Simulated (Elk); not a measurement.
**MgS under changes of volume**

One of the cells (22.740 Å³/atom); the others are scaled copies at fixed shape and fractional positions:

```
S Mg
1.0
     0.00000    2.83312    2.83312
     2.83312    0.00000    2.83312
     2.83312    2.83312    0.00000
S Mg
1 1
Direct
  0.25000 0.25000 0.25000
  0.00000 0.00000 0.00000
```

The cell comes from a database or a generator and needn't be the stable form of this composition.

- Program: Elk 11.2.3 (patched build)
- Functional: LDA
- Potentials or basis: APW+lo converged
- rgkmax: 10
- k mesh: 8 × 8 × 8
- Occupations: fermi-dirac, width 0.05 eV
- Spin: no spin polarisation

```csv
volume (Å³/atom),energy over the lowest point (meV/atom),gap on the mesh (eV)
21.376,?,?
21.831,0.00,3.38
22.285,1.29,3.27
22.740,5.89,3.17
23.195,13.47,3.08
23.650,23.74,2.98
24.105,36.43,2.89
```

Question: What does the run at 21.376 Å³/atom give?

Answer: Energy over the lowest point 2.39 meV/atom; gap on the mesh 3.49 eV.

Worked out: A Birch-Murnaghan fit of order 3 (a polynomial in V^(-2/3)) to the other rows has its minimum at 21.89 Å³/atom with B0 = V·E''(V) = 61 GPa and B' = 4.0. It gives 2.38 meV/atom at 21.376 Å³/atom, against the run's 2.39. 

Energies are extrapolated to zero smearing.

A mesh can miss the band edges.

Cost: 7 timed runs behind this (LDA equation of state; inputs of 2 atoms) needed 99 s to 2.1 min of wall time each (median 1.8 min), on 2 threads of Intel Xeon Platinum 8488C (Sapphire Rapids). Launch command: `OMP_NUM_THREADS=2 elk`. The hosts were shared, so the times are rough.
